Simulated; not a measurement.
# YTe: a line through a two-coordinate scan, part 2 of 2

How does the energy of YTe (Fm-3m, No. 225; 2 atoms in the cell) vary with volume per atom, at c/a of the conventional cell = 0.662?

DFT PBE, scalar-relativistic, plane waves, PAW. Earlier steps stand in the parts before.

## (7) Changed: mp_grid.shift [0.5, 0.5, 0.5], occupations.method methfessel_paxton, occupations.width 0.1

The input, input.yaml:

```yaml
crystal:
  lattice:
    - [0.0, 3.5378612259, 2.343479276]
    - [3.5378612259, 0.0, 2.343479276]
    - [3.5378612259, 3.5378612259, 0.0]
  atoms:
    - { symbol: "Y", position: [0.0, 0.0, 0.0] }
    - { symbol: Te, position: [0.5, 0.5, 0.5] }
basis:
  ecutwfc: 420
kpoints:
  mp_grid: { grid: [14, 14, 14], shift: [0.5, 0.5, 0.5] }
hamiltonian:
  xc: pbe
scf:
  occupations: { method: methfessel_paxton, width: 0.1 }
output:
  forces: true
  eigenvalues: true
  stress: true
```

On the command line:

```
$ dft run input.yaml --threads 1 --pin off --max-ram 2048MiB --backend cpu --events-out ev --progress --plain --runs-dir out
```

Output, shortened:

```text
Warning: crystal.symmetry: narrowed to the stabiliser of the k-point mesh — unitary ops 16 → 4; excluded 12 operations that carry a point of the 14×14×14 mesh (shift [0.5, 0.5, 0.5]) off the mesh (the run samples exactly the mesh kpoints.mp_grid names, as under crystal.symmetry.detect: [...]
Warning: RAYON_NUM_THREADS=1 ignored (pool sized by the plan → 1); use --threads N
[...]
Pseudopotentials: kind: paw
Pseudopotential: Y, paw, valence charge 11, recommended cutoff 420 eV (normal), Y.paw
Pseudopotential: Te, paw, valence charge 16, recommended cutoff 420 eV (normal), Te.paw
Functional definition: PBE
[...]
Crystal: 2 atoms, lattice volume = 58.664 Å³
Basis set: ecut = 420 eV, 1147 PW (Γ), exchange–correlation on 60×60×72 points (8 copies of the dense FFT grid, shifted against one another)
Bands: 18, of which v1, the nominal top of the filled ones, is band 14 counted from 1 (13 counted from 0)
Symmetry: 4 space group operations
k-points: 735 of 2744
[...]
SCF converged after 7 iterations
Stability not checked: this state was not tested for a lower state beside it, because cold or Methfessel-Paxton smearing, or corrected tetrahedra, fill the levels in a way that the test cannot read (fill_not_monotonic; see scf.lower_state_search)
Free energy (F): -10825.899102 eV
[...]
E sigma→0 (E₀):  -10825.899137 eV
Entropy (-TS):   0.000142 eV (0.071 meV/atom)
Fermi energy:    11.515867 eV
[...]
--- Forces (eV/Å), atoms counted from 1 ---
  atom   1  Y     -0.00000000     0.00000000     0.00000000
  atom   2  Te     0.00000000     0.00000000     0.00000000
[...]
--- Stress (GPa, compression-positive) ---
       -7.751836       0.018431      -0.081970
        0.018431      -7.751836      -0.081970
       -0.081970      -0.081970     132.817013
  P = ⅓ Tr σ = 39.1044 GPa (391.044 kbar)
--- Band table (eV; the first three rows and the last of 735) ---
  k-point 0: bands = ["-31.7600", "-26.4305", "-26.3676", "-26.3675", "-26.2746", "-26.2680", "-12.5911", "-11.6787", "-11.6781", "-1.7697", "9.0559", "9.1370", "9.9193", "11.0193", "11.0283", "11.2989", "11.6464", "13.6787"]
[...]
```

It took 19 s on 1 thread of Intel Xeon 6975P-C (Granite Rapids), shared host; peak memory 0.9 GiB.

| run | ending | energy change | pressure (GPa) | gap (eV) | force (eV/Å) | cycles | time |
| --- | --- | --- | --- | --- | --- | --- | --- |
| step 6 | converged | 0 | 39.1 | 0.00 | 0.00 | 7 | 6.3 s |
| variant | converged | -0.1 meV/atom (σ→0) | 39.1 | 0.00 | 0.00 | 7 | 19 s |

Changing the k-point mesh and smearing hardly moves the energy: -0.1 meV/atom. Cost: 19 s against 6.3 s.

## (8) Grid point (31.68 Å³, 0.662)

The input, input.yaml:

```yaml
crystal:
  lattice:
    - [0.0, 3.6298085006, 2.4043851508]
    - [3.6298085006, 0.0, 2.4043851508]
    - [3.6298085006, 3.6298085006, 0.0]
  atoms:
    - { symbol: "Y", position: [0.0, 0.0, 0.0] }
    - { symbol: Te, position: [0.5, 0.5, 0.5] }
basis:
  ecutwfc: 420
kpoints:
  mp_grid: { grid: [14, 14, 14] }
hamiltonian:
  xc: pbe
scf:
  occupations: { method: gaussian, width: 0.15 }
output:
  forces: true
  stress: true
  eigenvalues: true
```

On the command line:

```
$ dft run input.yaml --threads 1 --pin off --max-ram 2048MiB --backend cpu --events-out ev --progress --plain --runs-dir out
```

Output, shortened:

```text
Warning: RAYON_NUM_THREADS=1 ignored (pool sized by the plan → 1); use --threads N
[...]
[... 4 set-up lines as earlier in the session ...]
[...]
Crystal: 2 atoms, lattice volume = 63.358 Å³
Basis set: ecut = 420 eV, 1241 PW (Γ), exchange–correlation on 60×60×72 points (8 copies of the dense FFT grid, shifted against one another)
Bands: 18, of which v1, the nominal top of the filled ones, is band 14 counted from 1 (13 counted from 0)
[... 1 set-up line as earlier in the session ...]
Space group: I4/mmm (ITA 139), of the structure as read, at distance tolerance 4.0e-5 Å
k-points: 244 of 2744
[...]
SCF iter   1: F=—  HF=-10826.910056 eV  |F-HF|=—  |Δ(HF+E_count)|=         —  Δρ=5.75e-3  dr2=2.73e-2  ethr=1.77e-3  ⟨swp⟩=5.7  Hψ=23721  notcnv=0
[...]
SCF iter   7: F=-10826.905537 eV  HF=-10826.905537 eV  |F-HF|=1.36e-8  |Δ(HF+E_count)|=   1.28e-7  Δρ=5.29e-6  dr2=2.82e-8  ethr=3.70e-10  ⟨swp⟩=6.9  Hψ=19937  notcnv=0
[...]
SCF converged after 7 iterations
Free energy (F): -10826.905537 eV
[...]
E sigma→0 (E₀):  -10826.895537 eV
Entropy (-TS):   -0.020001 eV (-10.000 meV/atom)
Fermi energy:    10.502165 eV
[...]
--- Forces (eV/Å), atoms counted from 1 ---
  atom   1  Y      0.00000000     0.00000000    -0.00000000
  atom   2  Te     0.00000000     0.00000000    -0.00000000
[...]
--- Stress (GPa, compression-positive) ---
       -7.358595       0.000000       0.000000
        0.000000      -7.358595       0.000000
        0.000000       0.000000     102.618514
  P = ⅓ Tr σ = 29.3004 GPa (293.004 kbar)
--- Band table (eV; the first three rows and the last of 244) ---
  k-point 0: bands = ["-32.8999", "-27.2379", "-27.1778", "-27.1778", "-27.1334", "-27.1286", "-13.5304", "-12.8721", "-12.8721", "-2.5414", "8.2456", "8.2456", "8.8675", "10.0562", "10.0562", "10.1464", "10.3349", "12.5461"]
[...]
```

Run time: 6.8 s. Hardware: 1 thread of Intel Xeon 6975P-C (Granite Rapids), shared host; peak memory 0.57 GiB.

Energy on the map's scale: 2184 meV/atom.

## (9) Point (34.02 Å³, 0.662)

Changes to input.yaml since step 8:

```diff
@@ -2,5 +2,5 @@
   lattice:
-    - [0.0, 3.6298085006, 2.4043851508]
-    - [3.6298085006, 0.0, 2.4043851508]
-    - [3.6298085006, 3.6298085006, 0.0]
+    - [0.0, 3.7172856631, 2.4623300232]
+    - [3.7172856631, 0.0, 2.4623300232]
+    - [3.7172856631, 3.7172856631, 0.0]
   atoms:
@@ -20 +20,5 @@
   eigenvalues: true
+  write_density: true
+  write_potential: true
+  elf: true
+  volumetric_format: npy
```

On the command line:

```
$ dft run input.yaml --threads 1 --pin off --max-ram 2048MiB --backend cpu --events-out ev --progress --plain --runs-dir out
```

Output, shortened:

```text
Warning: RAYON_NUM_THREADS=1 ignored (pool sized by the plan → 1); use --threads N
[...]
[... 4 set-up lines as earlier in the session ...]
[...]
Crystal: 2 atoms, lattice volume = 68.050 Å³
Basis set: ecut = 420 eV, 1361 PW (Γ), exchange–correlation on 60×60×72 points (8 copies of the dense FFT grid, shifted against one another)
Bands: 18, of which v1, the nominal top of the filled ones, is band 14 counted from 1 (13 counted from 0)
[... 1 set-up line as earlier in the session ...]
Space group: I4/mmm (ITA 139), of the structure as read, at distance tolerance 4.1e-5 Å
k-points: 244 of 2744
[...]
SCF iter   1: F=—  HF=-10827.645291 eV  |F-HF|=—  |Δ(HF+E_count)|=         —  Δρ=4.69e-3  dr2=1.75e-2  ethr=1.77e-3  ⟨swp⟩=5.7  Hψ=23304  notcnv=0
[...]
SCF iter   7: F=-10827.643464 eV  HF=-10827.643464 eV  |F-HF|=1.86e-8  |Δ(HF+E_count)|=   1.48e-7  Δρ=5.48e-6  dr2=3.47e-8  ethr=3.70e-10  ⟨swp⟩=11.3  Hψ=31282  notcnv=0
[...]
SCF converged after 7 iterations
Free energy (F): -10827.643464 eV
[...]
E sigma→0 (E₀):  -10827.633168 eV
Entropy (-TS):   -0.020591 eV (-10.296 meV/atom)
Fermi energy:    9.631905 eV
[...]
--- Forces (eV/Å), atoms counted from 1 ---
  atom   1  Y      0.00000000     0.00000000    -0.00000000
  atom   2  Te     0.00000000     0.00000000     0.00000000
[...]
--- Stress (GPa, compression-positive) ---
       -7.047204       0.000000       0.000000
        0.000000      -7.047204       0.000000
        0.000000       0.000000      78.315532
  P = ⅓ Tr σ = 21.4070 GPa (214.070 kbar)
--- Band table (eV; the first three rows and the last of 244) ---
  k-point 0: bands = ["-33.9259", "-27.9829", "-27.9284", "-27.9284", "-27.9150", "-27.9115", "-14.3910", "-13.9286", "-13.9286", "-3.2000", "7.3901", "7.3901", "8.0501", "8.8108", "9.2707", "9.2707", "9.5326", "11.5356"]
[...]
```

Wall time 9.6 s (1 thread of Intel Xeon 6975P-C (Granite Rapids), shared host); peak memory 0.58 GiB.

The maps below are laid out on this run's own conventional cell (a, b, c = 5.257, 5.257, 4.925 Å).

Density in a lattice plane of the grid's cell (edges 5.26 and 4.92 Å, at 0.000 of the third edge), which holds Y and Te.

Ten even steps from ' ' (0.02 e/Å³) to '@' (16.80 e/Å³):
```
::::....                                  ....::
......                                      ....
                                                
                                                
                                                
                                                
--::..                                      ..::
##**--..                                  ..--**
@@%%==..                                  ..==%%
##**--..                                  ..--**
--::..                                      ..::
                                                
                                                
                                                
                                                
......                                      ....
::::....                                  ....::
..::::..                                  ..::::
```
Columns run along the first of these edges and rows up along the second, over one cell in 24 and 18 even steps from the bottom left corner. Atoms in the plane (fractional): Y at (0.00, 0.00), Te at (0.00, 0.50).

ELF in the same plane.

Ten even steps from '0' (0.03) to '9' (0.85):
```
789973000000000000037998
999841000000000000014899
775310000000000000001357
433222221100000112222233
666666532110001123566666
556778753210001235787765
124567764210001246776542
001356764210001246765310
200356764210001246765300
001356764210001246765310
124567764210001246776542
556778753210001235787765
666666532110001123566666
433222221100000112222233
775310000000000000001357
999841000000000000014899
789973000000000000037998
369984000000000000048996
```
Columns run along the first of these edges and rows up along the second, over one cell in 24 and 18 even steps from the bottom left corner. Atoms in the plane (fractional): Y at (0.00, 0.00), Te at (0.00, 0.50).

Both are smooth fields of the valence electrons: close to the nuclei they are not physical.

Outside the cores ELF peaks at 0.71 beside Te, off the lines to its neighbours, 1.3 Å from Te.

Energy on the map's scale: 1815 meV/atom.

## (10) Results

The summary covers parts 1 to 2.

```
volume per atom (Å³)  step  energy (meV/atom)  slope (meV/atom per Å³)  pressure (GPa)
               24.64     3               4209                     −420            67.3
               26.99     4               3343                     −322            51.6
               29.33     6               2683                     −244            39.1
               31.68     8               2184                     −183            29.3
               34.02     9               1815                     −134            21.4
```

Energies count from the relaxed crystal. Slopes come from the forces (and the stress, where the cell changes), not from differences of energies.

| run | outcome |
| --- | --- |
| step 5, run with mp_grid.shift [0.5, 0.5, 0.5], n_extra_bands 32, mixing.algorithm msr1, mixing.beta 0.9 (against step 4) | -0.1 meV/atom |
| step 7, run with mp_grid.shift [0.5, 0.5, 0.5], occupations.method methfessel_paxton, occupations.width 0.1 (against step 6) | -0.1 meV/atom |

**Reading.** Along this line the energy keeps falling to 34.02 Å³, the edge of the range. The highest point computed, at 24.64 Å³, lies 2393 meV/atom above the lowest. This is one cut through a surface in two coordinates; the map's lowest point lies off it. Spin-orbit coupling is left out for Te.
